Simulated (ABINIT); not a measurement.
# HfTeS (P3m1) in ABINIT: reference runs

Reference runs on HfTeS: the cell as given and a disturbed copy.

Program: ABINIT 10.8.3 (patched build). These are calculated values, not measurements. Logs are shortened: lines on timing, memory, paths and dates and some standing lists are left out, and cuts for length are marked. The log counts tension as positive stress, the text compression.

## Step 1: The structure

It takes space group P3m1 (No. 156, trigonal). The conventional cell has a = 3.815 Å, b = 3.815 Å, c = 6.606 Å, α = 90.00°, β = 90.00°, γ = 120.00°. Around Hf (site symmetry 3m) lie 3 S at 2.54 Å and 3 Te at 2.89 Å. Te (site symmetry 3m) has 3 Hf at 2.89 Å as nearest neighbours. S (site symmetry 3m) has 3 Hf at 2.54 Å as nearest neighbours.

The cell comes from a database or a generator and needn't be the stable form of this composition.

## Step 2: Single point, PBEsol

Input file run.abi:

```
# Pseudopotentials
pp_dirpath "./"
pseudos "Hf.upf, Te.upf, S.upf"

# Structure
acell 7.210027707 7.2100277069 12.4837503394
rprim
     1.0000000000     0.0000000000     0.0000000000
    -0.5000000000     0.8660254038     0.0000000000
     0.0000000000     0.0000000000     1.0000000000
ntypat 3
znucl 72 52 16
natom 3
typat 1 2 3
xred
     0.3333333333     0.6666666667     0.0298615300
     0.0000000000     0.0000000000     0.7474252100
     0.6666666667     0.3333333333     0.2227142600

# Plane-wave basis
ecut 40.0

# k points
kptopt 1
ngkpt 8 8 4
nshiftk 1
shiftk 0.0 0.0 0.0

# Exchange and correlation
ixc -116133

# Bands and occupations
nband 21
occopt 3
tsmear 0.05 eV

# SCF cycle
nstep 100
tolvrs 1.0e-10

# Output
iomode 3
prtwf 0
prtden 0
prteig 0
prtebands 0
enunit 2
```

Potentials or basis: PseudoDojo NC SR PBEsol v0.4.1 standard.

Started as:

```bash
$ abinit run.abi > log 2>&1
```

run.abo:

```text
.Version 10.8.3 of ABINIT
 Symmetries : space group P3 m 1 (#156); Bravais hP (primitive hexag.)
================================================================================
 Values of the parameters that define the memory need of the present run
     intxc =       0    ionmov =       0      iscf =       7    lmnmax =       8
     lnmax =       8     mgfft =      72  mpssoang =       4    mqgrid =    3555
     natom =       3  nloc_mem =       1    nspden =       1   nspinor =       1
    nsppol =       1      nsym =       6    n1xccc =    2501    ntypat =       3
    occopt =       3   xclevel =       2
       mpw =        6814          nfft =      145800          nkpt =          35
================================================================================
================================================================================

--------------------------------------------------------------------------------
------------- Echo of variables that govern the present computation ------------
--------------------------------------------------------------------------------
 -outvars: echo values of preprocessed input variables --------
            acell      7.2100277070E+00  7.2100277069E+00  1.2483750339E+01 Bohr
              amu      1.78490000E+02  1.27600000E+02  3.20660000E+01
             ecut      4.00000000E+01 Hartree
           enunit           2
              ixc     -116133
         kptrlatt        8    0    0      0    8    0      0    0    4
          kptrlen      4.99350014E+01
            natom           3
            nband          21
            ngfft          45      45      72
             nkpt          35
            nstep         100
             nsym           6
           ntypat           3
           occopt           3
           prtden           0
        prtebands           0
           prteig           0
            prtwf           0
            rprim      1.0000000000E+00  0.0000000000E+00  0.0000000000E+00
                      -5.0000000000E-01  8.6602540380E-01  0.0000000000E+00
                       0.0000000000E+00  0.0000000000E+00  1.0000000000E+00
          spgroup         156
           tolvrs      1.00000000E-10
           tsmear      1.83746611E-03 Hartree
            typat      1  2  3
           xangst     -1.7313001567E-10  2.2028120269E+00  1.9726873654E-01
                      -1.9076934508E-10  1.1014048817E-10  4.9375777744E+00
                       1.9076911748E+00  1.1014060135E+00  1.4712762769E+00
            xcart     -3.2716831379E-10  4.1627114377E+00  3.7278388527E-01
                      -3.6050181541E-10  2.0813535802E-10  9.3306697190E+00
                       3.6050138532E+00  2.0813557190E+00  2.7803092189E+00
             xred      3.3333333330E-01  6.6666666670E-01  2.9861530000E-02
                      -3.3333410106E-11  3.3333299084E-11  7.4742521000E-01
                       6.6666666663E-01  3.3333333337E-01  2.2271426000E-01
            znucl       72.00000   52.00000   16.00000

================================================================================

 chkinp: Checking input parameters for consistency.

================================================================================
== DATASET  1 ==================================================================

--- !DatasetInfo
iteration_state: {dtset: 1, }
dimensions: {natom: 3, nkpt: 35, mband: 21, nsppol: 1, nspinor: 1, nspden: 1, mpw: 6814, }
cutoff_energies: {ecut:  40.0, pawecutdg:  -1.0, }
electrons: {nelect:   3.40000000E+01, charge:   0.00000000E+00, occopt:   3.00000000E+00, tsmear:   1.83746611E-03, }
meta: {optdriver: 0, ionmov: 0, optcell: 0, iscf: 7, paral_kgb: 0, }
...

 Real(R)+Recip(G) space primitive vectors, cartesian coordinates (Bohr,Bohr^-1):
 R(1)=  7.2100277  0.0000000  0.0000000  G(1)=  0.1386957  0.0800760  0.0000000
 R(2)= -3.6050139  6.2440672  0.0000000  G(2)=  0.0000000  0.1601520  0.0000000
 R(3)=  0.0000000  0.0000000 12.4837503  G(3)=  0.0000000  0.0000000  0.0801041
 Unit cell volume ucvol=  5.6201716E+02 bohr^3
 Angles (23,13,12)=  9.00000000E+01  9.00000000E+01  1.20000000E+02 degrees

 getcut: wavevector=  0.0000  0.0000  0.0000  ngfft=  45  45  72
         ecut(hartree)=     40.000   => boxcut(ratio)=   2.02578

--- Pseudopotential description ------------------------------------------------
- pspini: atom type   1  psp file is ./Hf.upf
12 -116133 3 -1 1656                          pspcod,pspxc,lmax,lloc,mmax
     nproj     2     2     2     2

- pspini: atom type   2  psp file is ./Te.upf
12 -116133 2 -1 1294                          pspcod,pspxc,lmax,lloc,mmax
     nproj     2     2     2     0

- pspini: atom type   3  psp file is ./S.upf
12 -116133 2 -1 1146                          pspcod,pspxc,lmax,lloc,mmax
     nproj     2     2     2     0

   2.29622434E+03                                ecore*ucvol(ha*bohr**3)
--------------------------------------------------------------------------------

================================================================================

--- !BeginCycle
iteration_state: {dtset: 1, }
solver: {iscf: 7, nstep: 100, nline: 4, wfoptalg: 0, }
tolerances: {tolvrs: 1.00E-10, }
...

     iter   Etot(hartree)      deltaE(h)  residm     vres2
 ETOT  1  -171.92455122708    -1.719E+02 5.778E-01 2.688E+02
 ETOT  2  -172.16928880950    -2.447E-01 1.947E-02 5.801E+02
 ETOT  3  -172.20768072734    -3.839E-02 5.324E-03 2.365E+00
 ETOT  4  -172.20784435560    -1.636E-04 3.133E-03 1.353E+00
 ETOT  5  -172.20788992294    -4.557E-05 1.288E-03 3.837E-02
 ETOT  6  -172.20789093459    -1.012E-06 6.308E-04 2.000E-02
 ETOT  7  -172.20789160586    -6.713E-07 3.228E-04 5.027E-04
 ETOT  8  -172.20789163019    -2.434E-08 4.552E-04 4.083E-05
 ETOT  9  -172.20789163194    -1.750E-09 4.721E-04 1.486E-06
 ETOT 10  -172.20789163202    -7.063E-11 6.258E-04 1.543E-07
 ETOT 11  -172.20789163202    -1.620E-12 5.164E-04 4.236E-09
 ETOT 12  -172.20789163202    -6.651E-12 5.577E-04 1.062E-09
 ETOT 13  -172.20789163202     2.132E-12 3.740E-04 5.364E-11

 At SCF step   13       vres2   =  5.36E-11 < tolvrs=  1.00E-10 =>converged.

 Cartesian components of stress tensor (hartree/bohr^3)
  sigma(1 1)=  8.86857442E-05  sigma(3 2)=  0.00000000E+00
  sigma(2 2)=  8.86857441E-05  sigma(3 1)=  0.00000000E+00
  sigma(3 3)=  1.77744547E-05  sigma(2 1)= -5.89224962E-14

--- !ResultsGS
iteration_state: {dtset: 1, }
comment   : Summary of ground state results
lattice_vectors:
- [  7.2100277,   0.0000000,   0.0000000, ]
- [ -3.6050139,   6.2440672,   0.0000000, ]
- [  0.0000000,   0.0000000,  12.4837503, ]
lattice_lengths: [   7.21003,    7.21003,   12.48375, ]
lattice_angles: [ 90.000,  90.000, 120.000, ] # degrees, (23, 13, 12)
lattice_volume:   5.6201716E+02
convergence: {deltae:  2.132E-12, res2:  5.364E-11, residm:  3.740E-04, diffor: null, }
etotal    :  -1.72207892E+02
entropy   :   0.00000000E+00
fermie    :   1.99686390E-01
cartesian_stress_tensor: # hartree/bohr^3
- [  8.86857442E-05,  -5.89224962E-14,   0.00000000E+00, ]
- [ -5.89224962E-14,   8.86857441E-05,   0.00000000E+00, ]
- [  0.00000000E+00,   0.00000000E+00,   1.77744547E-05, ]
pressure_GPa:  -1.9138E+00
xred      :
- [  3.3333E-01,   6.6667E-01,   2.9862E-02, Hf]
- [ -3.3333E-11,   3.3333E-11,   7.4743E-01, Te]
- [  6.6667E-01,   3.3333E-01,   2.2271E-01,  S]
cartesian_forces: # hartree/bohr
- [ -0.00000000E+00,  -0.00000000E+00,   2.92192618E-03, ]
- [ -0.00000000E+00,  -0.00000000E+00,  -1.14962503E-03, ]
- [ -0.00000000E+00,  -0.00000000E+00,  -1.77230115E-03, ]
force_length_stats: {min:   1.14962503E-03, max:   2.92192618E-03, mean:   1.94795079E-03, }
...

 Integrated electronic density in atomic spheres:
 ------------------------------------------------
 Atom  Sphere_radius  Integrated_density
    1        2.00000          8.34847363
    2        2.00000         11.97616584
    3        2.00000          3.93365744
================================================================================

 ----iterations are completed or convergence reached----

 Mean square residual over all n,k,spin=   84.385E-08; max=  37.398E-05
 reduced coordinates (array xred) for    3 atoms
       0.333333333300      0.666666666700      0.029861530000
      -0.000000000033      0.000000000033      0.747425210000
       0.666666666633      0.333333333367      0.222714260000
 rms dE/dt=  1.5004E-02; max dE/dt=  2.2120E-02; dE/dt below (all hartree)
    1       0.000000000000      0.000000000000     -0.036481182485
    2       0.000000000000      0.000000000000      0.014347046324
    3       0.000000000000      0.000000000000      0.022120379479

 cartesian coordinates (angstrom) at end:
    1     -0.00000000017313     2.20281202691561     0.19726873654426
    2     -0.00000000019077     0.00000000011014     4.93757777441499
    3      1.90769117478566     1.10140601351288     1.47127627688834

 cartesian forces (hartree/bohr) at end:
    1     -0.00000000000000    -0.00000000000000     0.00292192617866
    2     -0.00000000000000    -0.00000000000000    -0.00114962503212
    3     -0.00000000000000    -0.00000000000000    -0.00177230114654
 frms,max,avg= 1.2018662E-03 2.9219262E-03   0.000E+00  0.000E+00  3.673E-07 h/b

 cartesian forces (eV/Angstrom) at end:
    1     -0.00000000000000    -0.00000000000000     0.15025148522178
    2     -0.00000000000000    -0.00000000000000    -0.05911609601402
    3     -0.00000000000000    -0.00000000000000    -0.09113538920775
 frms,max,avg= 6.1802446E-02 1.5025149E-01   0.000E+00  0.000E+00  1.889E-05 e/A
 length scales=  7.210027707000  7.210027706900 12.483750339400 bohr
              =  3.815382349935  3.815382349882  6.606116181731 angstroms
 Fermi (or HOMO) energy (hartree) =   0.19969   Average Vxc (hartree)=  -0.36070
 Eigenvalues (hartree) for nkpt=  35  k points:
 kpt#   1, nband= 21, wtk=  0.00391, kpt=  0.0000  0.0000  0.0000 (reduced coord)
  -2.12064   -1.13934   -1.13934   -1.13836   -1.13836   -1.13785   -0.96696   -0.96559
  -0.96559   -0.30637   -0.22341   -0.00194    0.05911    0.05911    0.15577    0.20303
   0.20303    0.22588    0.22588    0.24940    0.31284
      occupation numbers for kpt#   1
   2.00000    2.00000    2.00000    2.00000    2.00000    2.00000    2.00000    2.00000
   2.00000    2.00000    2.00000    2.00000    2.00000    2.00000    2.00000    0.27852
   0.27852    0.00000    0.00000    0.00000    0.00000
 prteigrs : prtvol=0 or 1, do not print more k-points.

 Fermi (or HOMO) energy (eV) =   5.43374   Average Vxc (eV)=  -9.81520
 Eigenvalues (   eV  ) for nkpt=  35  k points:
 kpt#   1, nband= 21, wtk=  0.00391, kpt=  0.0000  0.0000  0.0000 (reduced coord)
 -57.70564  -31.00308  -31.00308  -30.97636  -30.97636  -30.96241  -26.31242  -26.27500
 -26.27500   -8.33663   -6.07941   -0.05277    1.60853    1.60853    4.23872    5.52482
   5.52482    6.14648    6.14648    6.78661    8.51289
 prteigrs : prtvol=0 or 1, do not print more k-points.

--- !EnergyTerms
iteration_state     : {dtset: 1, }
comment             : Components of total free energy in Hartree
kinetic             :  7.50954062411992E+01
hartree             :  4.71242744694044E+01
xc                  : -4.16765554572282E+01
Ewald energy        : -9.31701936413216E+01
psp_core            :  4.08568370067008E+00
local_psp           : -1.38246893519677E+02
non_local_psp       : -2.54193561765724E+01
internal            : -1.72207634383525E+02
'-kT*entropy'       : -2.57248496098815E-04
total_energy        : -1.72207891632021E+02
total_energy_eV     : -4.68601545380497E+03
band_energy         : -2.14650702280055E+01
...

 Cartesian components of stress tensor (hartree/bohr^3)
  sigma(1 1)=  8.86857442E-05  sigma(3 2)=  0.00000000E+00
  sigma(2 2)=  8.86857441E-05  sigma(3 1)=  0.00000000E+00
  sigma(3 3)=  1.77744547E-05  sigma(2 1)= -5.89224962E-14

-Cartesian components of stress tensor (GPa)         [Pressure= -1.9138E+00 GPa]
- sigma(1 1)=  2.60922468E+00  sigma(3 2)=  0.00000000E+00
- sigma(2 2)=  2.60922467E+00  sigma(3 1)=  0.00000000E+00
- sigma(3 3)=  5.22942511E-01  sigma(2 1)= -1.73355969E-09

== END DATASET(S) ==============================================================
================================================================================

 -outvars: echo values of variables after computation  --------
            acell      7.2100277070E+00  7.2100277069E+00  1.2483750339E+01 Bohr
           etotal     -1.7220789163E+02
            fcart     -0.0000000000E+00 -0.0000000000E+00  2.9219261787E-03
                      -0.0000000000E+00 -0.0000000000E+00 -1.1496250321E-03
                      -0.0000000000E+00 -0.0000000000E+00 -1.7723011465E-03
            rprim      1.0000000000E+00  0.0000000000E+00  0.0000000000E+00
                      -5.0000000000E-01  8.6602540380E-01  0.0000000000E+00
                       0.0000000000E+00  0.0000000000E+00  1.0000000000E+00
           strten      8.8685744160E-05  8.8685744099E-05  1.7774454667E-05
                       0.0000000000E+00  0.0000000000E+00 -5.8922496194E-14
           xangst     -1.7313001567E-10  2.2028120269E+00  1.9726873654E-01
                      -1.9076934508E-10  1.1014048817E-10  4.9375777744E+00
                       1.9076911748E+00  1.1014060135E+00  1.4712762769E+00
             xred      3.3333333330E-01  6.6666666670E-01  2.9861530000E-02
                      -3.3333410106E-11  3.3333299084E-11  7.4742521000E-01
                       6.6666666663E-01  3.3333333337E-01  2.2271426000E-01
 Calculation completed.
```

Wall time 4.6 min (1 thread of Arm Neoverse V1, shared host); peak memory 0.17 GiB.

What came out:

```
Free energy                                           : -4686.0155 eV
Pressure                                              : -1.9 GPa
Largest force                                         : 0.150 eV/Å
Band gap on the k mesh                                : none (metal or under the smearing width)
Valence electrons inside the program's atomic spheres : Hf 8.35; Te 11.98; S 3.93
```

Forces on the atoms (eV/Å):
```
Hf   0.000  0.000  0.150
Te   0.000  0.000 -0.059
S    0.000  0.000 -0.091
```

Caveat: this functional lacks dispersion, which binds the layers, so the pressure and a relaxed spacing across them are unreliable. Spin-orbit coupling is left out, which matters for the levels of Hf, Te.

## Step 3: Equation of state, PBEsol

Changes to run.abi since step 2:

```diff
@@ -1 +1,12 @@
+# Datasets: one volume each
+ndtset 7
+getwfk -1
+scalecart1 3*0.9795861087
+scalecart2 3*0.9864848297
+scalecart3 3*0.9932883884
+scalecart4 3*1.0000000000
+scalecart5 3*1.0066227096
+scalecart6 3*1.0131594038
+scalecart7 3*1.0196128224
+
 # Pseudopotentials
@@ -5,3 +16,3 @@
 # Structure
-acell 7.210027707 7.2100277069 12.4837503394
+acell 3.8153823525 3.8153823525 6.6061161862 Angstrom
 rprim
@@ -34,3 +45,3 @@
 occopt 3
-tsmear 0.05 eV
+tsmear 0.00183747
 
@@ -42,3 +53,3 @@
 iomode 3
-prtwf 0
+prtwf 1
 prtden 0
```

Potentials or basis: PseudoDojo NC SR PBEsol v0.4.1 standard.

Started as:

```bash
$ abinit run.abi > log 2>&1
```

Wall time 30 min (1 thread of Arm Neoverse V1, shared host); peak memory 0.21 GiB.

Results (log left out):

| Quantity | Value |
| --- | --- |
| Equilibrium volume | 27.04 Å³/atom |
| Bulk modulus at fixed shape and positions | 77 GPa |
| Pressure derivative of the bulk modulus | 4.1 |

Energy against volume, from the lowest point:
```tsv
volume (Å³/atom)	energy (meV/atom)
26.095	8.27
26.650	1.18
27.206	0.00
27.761	4.12
28.316	13.03
28.871	26.25
29.426	43.35
```

Caveat: pressures at fixed basis lie under the slope of the energies; the cell was scaled at fixed shape and fractional positions, which overstates the stiffness of a crystal with free parameters, most of all of layers and chains; this functional lacks dispersion, which binds the layers, so the pressure and a relaxed spacing across them are unreliable. Spin-orbit coupling is left out, which matters for the levels of Hf, Te.

[end of part 1 of 2]
